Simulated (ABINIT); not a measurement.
# Si2N3 (P1) in ABINIT: convergence with pawecutdg

Aim: find how far pawecutdg must go before the results for Si2N3 settle, at PBE. This setting moves, with any that are tied to it; all else stays.

All numbers are computed with ABINIT 10.8.3 (patched build); they aren't measurements. Logs are shortened: lines on timing, memory, paths and dates and some standing lists are left out, and cuts for length are marked. The log counts tension as positive stress, the text compression.

### 1 The cell of the first run

The typed cell holds 10 atoms: a = 5.385 Å, b = 5.385 Å, c = 4.947 Å, α = 90.00°, β = 90.00°, γ = 61.84°.

The cell comes from a database or a generator and needn't be the stable form of this composition.

The cell isn't the ideal one: atom 10 moved 0.06 Å.

### 2 With pawecutdg 26.8

run.abi reads:

```
# Pseudopotentials
pp_dirpath "./"
pseudos "Si.GGA_PBE-JTH.xml, N.GGA_PBE-JTH.xml"

# Structure
acell 10.1754470335 10.1754470335 9.34811987
rprim
     0.8579068836    -0.5138051957     0.0000000000
     0.8579068836     0.5138051957     0.0000000000
     0.0000000000     0.0000000000     1.0000000000
ntypat 2
znucl 14 7
natom 10
typat 1 1 1 1 2 2 2 2 2 2
xred
     0.3298513600     0.0239555500     0.5071281500
     0.9752753600     0.6693795500     0.5071281500
     0.6683733600     0.9762815500     0.0071281500
     0.0229493600     0.3308575500     0.0071281500
     0.3415383600     0.1039345500     0.1671881500
     0.8952963600     0.6576925500     0.1671881500
     0.6566863600     0.8963025500     0.6671881500
     0.1029283600     0.3425445500     0.6671881500
     0.7763963600     0.2228345500     0.0253631500
     0.2307047800     0.7762170700     0.5173716700
chkprim 0
chksymtnons 0
tolsym 1.0e-6

# Plane-wave basis
ecut 26.0
pawecutdg 26.8
pawxcdev 0

# k points
kptopt 1
ngkpt 4 4 4
nshiftk 1
shiftk 0.0 0.0 0.0

# Exchange and correlation
ixc 11

# Bands and occupations
nband 29
occopt 3
tsmear 0.05 eV

# SCF cycle
nstep 100
tolvrs 1.0e-9

# Output
iomode 3
prtwf 0
prtden 0
prteig 0
prtebands 0
```

Potentials or basis: JTH PAW PBE v2.0.

Started as:

```sh
mpirun --bind-to none -np 4 abinit run.abi > log 2>&1
```

run.abo:

```text
.Version 10.8.3 of ABINIT
 Symmetries : space group P1 (#  1); Bravais aP (primitive triclinic)
================================================================================
 Values of the parameters that define the memory need of the present run
     intxc =       0    ionmov =       0      iscf =      17    lmnmax =       8
     lnmax =       4     mgfft =      48  mpssoang =       2    mqgrid =    3001
     natom =      10  nloc_mem =       2    nspden =       1   nspinor =       1
    nsppol =       1      nsym =       1    n1xccc =       1    ntypat =       2
    occopt =       3   xclevel =       2
       mpw =        5426          nfft =      103680          nkpt =          36
Pmy_natom=         3
 PAW method is used; the additional fine FFT grid is defined by:
   mgfftf=        48    nfftf =    103680
================================================================================
================================================================================

--------------------------------------------------------------------------------
------------- Echo of variables that govern the present computation ------------
--------------------------------------------------------------------------------
 -outvars: echo values of preprocessed input variables --------
            acell      1.0175447033E+01  1.0175447033E+01  9.3481198700E+00 Bohr
              amu      2.80855000E+01  1.40067400E+01
          chkprim           0
      chksymtnons           0
             ecut      2.60000000E+01 Hartree
              ixc          11
         kptrlatt        4    0    0      0    4    0      0    0    4
          kptrlen      3.73924795E+01
            natom          10
            nband          29
            ngfft          48      48      45
          ngfftdg          48      48      45
             nkpt          36
            nstep         100
             nsym           1
           ntypat           2
           occopt           3
        pawecutdg      2.68000000E+01 Hartree
         pawxcdev           0
           prtden           0
        prtebands           0
           prteig           0
            prtwf           0
            rprim      8.5790688360E-01 -5.1380519570E-01  0.0000000000E+00
                       8.5790688360E-01  5.1380519570E-01  0.0000000000E+00
                       0.0000000000E+00  0.0000000000E+00  1.0000000000E+00
          spgroup           1
           tolsym      1.00000000E-06
           tolvrs      1.00000000E-09
           tsmear      1.83746611E-03 Hartree
            typat      1  1  1  1  2  2  2  2  2  2
           useylm           1
           xangst      1.6344103121E+00 -8.4630450085E-01  2.5086676163E+00
                       7.5974800627E+00 -8.4630450085E-01  2.5086676163E+00
                       7.5974800627E+00  8.5187203789E-01  3.5261617934E-02
                       1.6344103121E+00  8.5187203789E-01  3.5261617934E-02
                       2.0578612155E+00 -6.5736491723E-01  8.2704834612E-01
                       7.1740291593E+00 -6.5736491723E-01  8.2704834612E-01
                       7.1740291593E+00  6.6293245427E-01  3.3004543444E+00
                       2.0578612155E+00  6.6293245427E-01  3.3004543444E+00
                       4.6159451874E+00 -1.5315079056E+00  1.2546673469E-01
                       4.6514734693E+00  1.5092377575E+00  2.5593403839E+00
            xcart      3.0885878673E+00 -1.5992837257E+00  4.7406947357E+00
                       1.4357156566E+01 -1.5992837257E+00  4.7406947357E+00
                       1.4357156566E+01  1.6098048459E+00  6.6634800651E-02
                       3.0885878673E+00  1.6098048459E+00  6.6634800651E-02
                       3.8887941025E+00 -1.2422396584E+00  1.5628948670E+00
                       1.3556950330E+01 -1.2422396584E+00  1.5628948670E+00
                       1.3556950330E+01  1.2527607785E+00  6.2369548020E+00
                       3.8887941025E+00  1.2527607785E+00  6.2369548020E+00
                       8.7228722164E+00 -2.8941305012E+00  2.3709776648E-01
                       8.7900109390E+00  2.8520460205E+00  4.8364523885E+00
[... 229 lines left out ...]
   10     -1.72255487452649     0.32289689342554     0.15029648458452
 frms,max,avg= 4.4344150E-01 1.7225549E+00   3.239E-03 -1.633E-03 -1.555E-03 e/A
 length scales= 10.175447033500 10.175447033500  9.348119870000 bohr
              =  5.384614677226  5.384614677226  4.946811996638 angstroms
 Fermi (or HOMO) energy (hartree) =   0.13970   Average Vxc (hartree)=  -0.35514
 Eigenvalues (hartree) for nkpt=  36  k points:
 kpt#   1, nband= 29, wtk=  0.01563, kpt=  0.0000  0.0000  0.0000 (reduced coord)
  -0.50114   -0.40682   -0.40631   -0.39860   -0.36243   -0.34799   -0.17512   -0.16975
  -0.16467   -0.09123   -0.07239   -0.05397   -0.02025   -0.01819    0.00596    0.02577
   0.07929    0.08519    0.08779    0.08957    0.09517    0.11229    0.13236    0.15975
   0.33082    0.36723    0.39159    0.40998    0.42459
      occupation numbers for kpt#   1
   2.00000    2.00000    2.00000    2.00000    2.00000    2.00000    2.00000    2.00000
   2.00000    2.00000    2.00000    2.00000    2.00000    2.00000    2.00000    2.00000
   2.00000    2.00000    2.00000    2.00000    2.00000    2.00000    1.96388    0.00004
   0.00000    0.00000    0.00000    0.00000    0.00000
 prteigrs : prtvol=0 or 1, do not print more k-points.

--- !EnergyTerms
iteration_state     : {dtset: 1, }
comment             : Components of total free energy in Hartree
kinetic             :  4.29292920513478E+01
hartree             :  2.38946231367337E+01
xc                  : -2.61101194200815E+01
Ewald energy        : -5.50903180559658E+01
psp_core            :  2.02097145504818E+00
local_psp           : -7.82090494935333E+01
PAW spherical_terms :  1.42160554718644E+01
internal            : -7.63485448545865E+01
'-kT*entropy'       : -2.30128150308092E-03
total_energy        : -7.63508461360896E+01
total_energy_eV     : -2.07761236441660E+03
...

--- !EnergyTermsDC
iteration_state     : {dtset: 1, }
comment             : '"Double-counting" decomposition of free energy'
band_energy         : -4.97024659494500E+00
Ewald energy        : -5.50903180559658E+01
psp_core            :  2.02097145504818E+00
xc_dc               : -2.36199196158055E+01
PAW spherical_terms :  5.31098133058593E+00
internal            : -7.63485314810822E+01
'-kT*entropy'       : -2.30128150308092E-03
total_energy_dc     : -7.63508327625853E+01
total_energy_dc_eV  : -2.07761200050501E+03
...

--- !EnergyTermsWithPAWCore
iteration_state     : {dtset: 1, }
comment             : 'Components of total free energy, including PAW core contributions'
Total energy        : -1.48893358587381E+03
Total energy DC     : -1.48893357250030E+03
Total energy (eV)   : -4.05159468998257E+04
Total energy DC (eV): -4.05159465359141E+04
...

 Cartesian components of stress tensor (hartree/bohr^3)
  sigma(1 1)=  1.28748458E-04  sigma(3 2)=  3.99034582E-06
  sigma(2 2)=  4.74504670E-06  sigma(3 1)=  2.54488843E-06
  sigma(3 3)= -2.40090633E-05  sigma(2 1)= -3.06291799E-05

-Cartesian components of stress tensor (GPa)         [Pressure= -1.0737E+00 GPa]
- sigma(1 1)=  3.78791042E+00  sigma(3 2)=  1.17400027E-01
- sigma(2 2)=  1.39604094E-01  sigma(3 1)=  7.48732026E-02
- sigma(3 3)= -7.06371029E-01  sigma(2 1)= -9.01141585E-01

== END DATASET(S) ==============================================================
================================================================================

 -outvars: echo values of variables after computation  --------
            acell      1.0175447033E+01  1.0175447033E+01  9.3481198700E+00 Bohr
           etotal     -7.6350832763E+01
            fcart      2.8834646506E-03  5.1326158054E-04 -5.9844801188E-04
                       2.4371023935E-02 -7.4731589434E-03  8.8164168272E-05
                       1.2109359987E-02  3.0306816403E-03  1.0833660594E-03
                      -1.1770849539E-02  3.4219339452E-03  3.8571431776E-04
                       4.2538500435E-03  2.8531587463E-04 -2.3008359321E-03
                      -2.2451416126E-03 -4.2392509748E-04 -7.9969908746E-04
                      -9.1522128421E-05 -1.0988474029E-03 -4.6551937960E-04
                       4.7768071898E-03  1.4746109266E-03 -1.2017481625E-03
                      -7.8863359365E-04 -6.0092173467E-03  8.8620475113E-04
                      -3.3498358932E-02  6.2793448232E-03  2.9228012769E-03
            rprim      8.5790688360E-01 -5.1380519570E-01  0.0000000000E+00
                       8.5790688360E-01  5.1380519570E-01  0.0000000000E+00
                       0.0000000000E+00  0.0000000000E+00  1.0000000000E+00
           strten      1.2874845843E-04  4.7450466976E-06 -2.4009063295E-05
                       3.9903458187E-06  2.5448884314E-06 -3.0629179916E-05
           xangst      1.6344103121E+00 -8.4630450085E-01  2.5086676163E+00
                       7.5974800627E+00 -8.4630450085E-01  2.5086676163E+00
                       7.5974800627E+00  8.5187203789E-01  3.5261617934E-02
                       1.6344103121E+00  8.5187203789E-01  3.5261617934E-02
                       2.0578612155E+00 -6.5736491723E-01  8.2704834612E-01
                       7.1740291593E+00 -6.5736491723E-01  8.2704834612E-01
                       7.1740291593E+00  6.6293245427E-01  3.3004543444E+00
                       2.0578612155E+00  6.6293245427E-01  3.3004543444E+00
                       4.6159451874E+00 -1.5315079056E+00  1.2546673469E-01
                       4.6514734693E+00  1.5092377575E+00  2.5593403839E+00
             xred      3.2985136000E-01  2.3955550000E-02  5.0712815000E-01
                       9.7527536000E-01  6.6937955000E-01  5.0712815000E-01
                       6.6837336000E-01  9.7628155000E-01  7.1281500000E-03
                       2.2949360000E-02  3.3085755000E-01  7.1281500000E-03
                       3.4153836000E-01  1.0393455000E-01  1.6718815000E-01
                       8.9529636000E-01  6.5769255000E-01  1.6718815000E-01
                       6.5668636000E-01  8.9630255000E-01  6.6718815000E-01
                       1.0292836000E-01  3.4254455000E-01  6.6718815000E-01
                       7.7639636000E-01  2.2283455000E-01  2.5363150000E-02
                       2.3070478000E-01  7.7621707000E-01  5.1737167000E-01
 Calculation completed.
```

It took 1.7 min on 4 MPI ranks of Arm Neoverse V2, shared host; peak memory 0.48 GiB.

What came out:

* Free energy: -2077.6120 eV
* Pressure: -1.1 GPa
* Largest force: 1.759 eV/Å
* Band gap on the k mesh: none (metal or under the smearing width)
* Valence electrons inside the program's atomic spheres: Si 1.82, 1.76, 1.80; N 2.66, 2.67, 2.65, 2.60

### 3 With pawecutdg 31.2

run.abi: that of step 2 with these lines changed.

```diff
@@ -31,3 +31,3 @@
 ecut 26.0
-pawecutdg 26.8
+pawecutdg 31.2
 pawxcdev 0
```

Potentials or basis: JTH PAW PBE v2.0.

Started as:

```sh
mpirun --bind-to none -np 4 abinit run.abi > log 2>&1
```

Run time: 1.7 min. Hardware: 4 MPI ranks of Arm Neoverse V2, shared host; peak memory 0.56 GiB.

The run converged. Its results:

```yaml
Free_energy: -2077.5561 eV
Pressure: -1.7 GPa
Largest_force: 1.784 eV/Å
Band_gap_on_the_k_mesh: none (metal or under the smearing width)
Valence_electrons_inside_the_program's_atomic_spheres: Si 1.82, 1.76, 1.80, 1.79; N 2.66, 2.65, 2.61, 2.59
```

### 4 With pawecutdg 39

run.abi: that of step 3 with these lines changed.

```diff
@@ -31,3 +31,3 @@
 ecut 26.0
-pawecutdg 31.2
+pawecutdg 39.0
 pawxcdev 0
```

Started as:

```sh
mpirun --bind-to none -np 4 abinit run.abi > log 2>&1
```

Run time: 1.7 min. Hardware: 4 MPI ranks of Arm Neoverse V2, shared host; peak memory 0.6 GiB.

The run converged. Its results:

| Quantity | Value |
| --- | --- |
| Free energy | -2077.6017 eV |
| Pressure | -1.7 GPa |
| Largest force | 1.782 eV/Å |
| Band gap on the k mesh | none (metal or under the smearing width) |
| Valence electrons inside the program's atomic spheres | Si 1.82, 1.77, 1.80, 1.79; N 2.65, 2.64, 2.61, 2.59 |

### 5 With pawecutdg 46.8

run.abi: that of step 4 with these lines changed.

```diff
@@ -31,3 +31,3 @@
 ecut 26.0
-pawecutdg 39.0
+pawecutdg 46.8
 pawxcdev 0
```

Started as:

```sh
mpirun --bind-to none -np 4 abinit run.abi > log 2>&1
```

It took 1.7 min on 4 MPI ranks of Arm Neoverse V2, shared host; peak memory 0.64 GiB.

The run converged. Its results:

- Free energy: -2077.5860 eV
- Pressure: -1.5 GPa
- Largest force: 1.778 eV/Å
- Band gap on the k mesh: none (metal or under the smearing width)
- Valence electrons inside the program's atomic spheres: Si 1.82, 1.76, 1.79; N 2.67, 2.66, 2.60

### 6 With pawecutdg 57.2

run.abi: that of step 5 with these lines changed.

```diff
@@ -31,3 +31,3 @@
 ecut 26.0
-pawecutdg 46.8
+pawecutdg 57.2
 pawxcdev 0
```

Potentials or basis: JTH PAW PBE v2.0.

Started as:

```sh
mpirun --bind-to none -np 4 abinit run.abi > log 2>&1
```

It took 1.7 min on 4 MPI ranks of Arm Neoverse V2, shared host; peak memory 0.76 GiB.

It converged, with:

| Item | Value |
| --- | --- |
| Free energy | -2077.5655 eV |
| Pressure | -1.8 GPa |
| Largest force | 1.774 eV/Å |
| Band gap on the k mesh | none (metal or under the smearing width) |
| Valence electrons inside the program's atomic spheres | Si 1.82, 1.76, 1.80; N 2.65, 2.60 |

### 7 With pawecutdg 70.2

run.abi: that of step 6 with these lines changed.

```diff
@@ -31,3 +31,3 @@
 ecut 26.0
-pawecutdg 57.2
+pawecutdg 70.2
 pawxcdev 0
```

Started as:

```sh
mpirun --bind-to none -np 4 abinit run.abi > log 2>&1
```

Wall time 1.9 min (4 MPI ranks of Arm Neoverse V2, shared host); peak memory 0.88 GiB.

Results (log left out):

```
Free energy                                           : -2077.5751 eV
Pressure                                              : -1.7 GPa
Largest force                                         : 1.775 eV/Å
Band gap on the k mesh                                : none (metal or under the smearing width)
Valence electrons inside the program's atomic spheres : Si 1.82, 1.76, 1.79; N 2.65, 2.66, 2.59, 2.60
```

### 8 With pawecutdg 85.8

run.abi: that of step 7 with these lines changed.

```diff
@@ -31,3 +31,3 @@
 ecut 26.0
-pawecutdg 70.2
+pawecutdg 85.8
 pawxcdev 0
```

Started as:

```sh
mpirun --bind-to none -np 4 abinit run.abi > log 2>&1
```

It took 1.9 min on 4 MPI ranks of Arm Neoverse V2, shared host; peak memory 1.1 GiB.

It converged, with:

| Property | Result |
| --- | --- |
| Free energy | -2077.5670 eV |
| Pressure | -1.7 GPa |
| Largest force | 1.775 eV/Å |
| Band gap on the k mesh | none (metal or under the smearing width) |
| Valence electrons inside the program's atomic spheres | Si 1.82, 1.76, 1.79; N 2.66, 2.65, 2.60, 2.59 |

### 9 Summary

| pawecutdg | energy less the tightest run, at zero smearing (meV/atom) | pressure (GPa) | largest force (eV/Å) | SCF cycles | CPU time (s) |
| --- | --- | --- | --- | --- | --- |
| 26.8 | -4.50 | -1.07 | 1.759 | 23 | 420 |
| 31.2 | 1.09 | -1.72 | 1.784 | 23 | 410 |
| 39 | -3.48 | -1.75 | 1.782 | 23 | 400 |
| 46.8 | -1.91 | -1.52 | 1.778 | 23 | 400 |
| 57.2 | 0.15 | -1.77 | 1.774 | 23 | 410 |
| 70.2 | -0.81 | -1.70 | 1.775 | 25 | 460 |
| 85.8 | 0.00 | -1.73 | 1.775 | 25 | 470 |

Against the tightest run, the energy stays within 1 meV/atom from 57.2 on; the pressure stays within 0.1 GPa from 57.2 on; the largest force stays within 0.005 eV/Å from 46.8 on. The tightest run that finished is the yardstick and may itself not be fully converged.

Caveats: forces of over 1 eV/Å show positions far from the minimum, so gaps and moduli don't describe the material at rest.
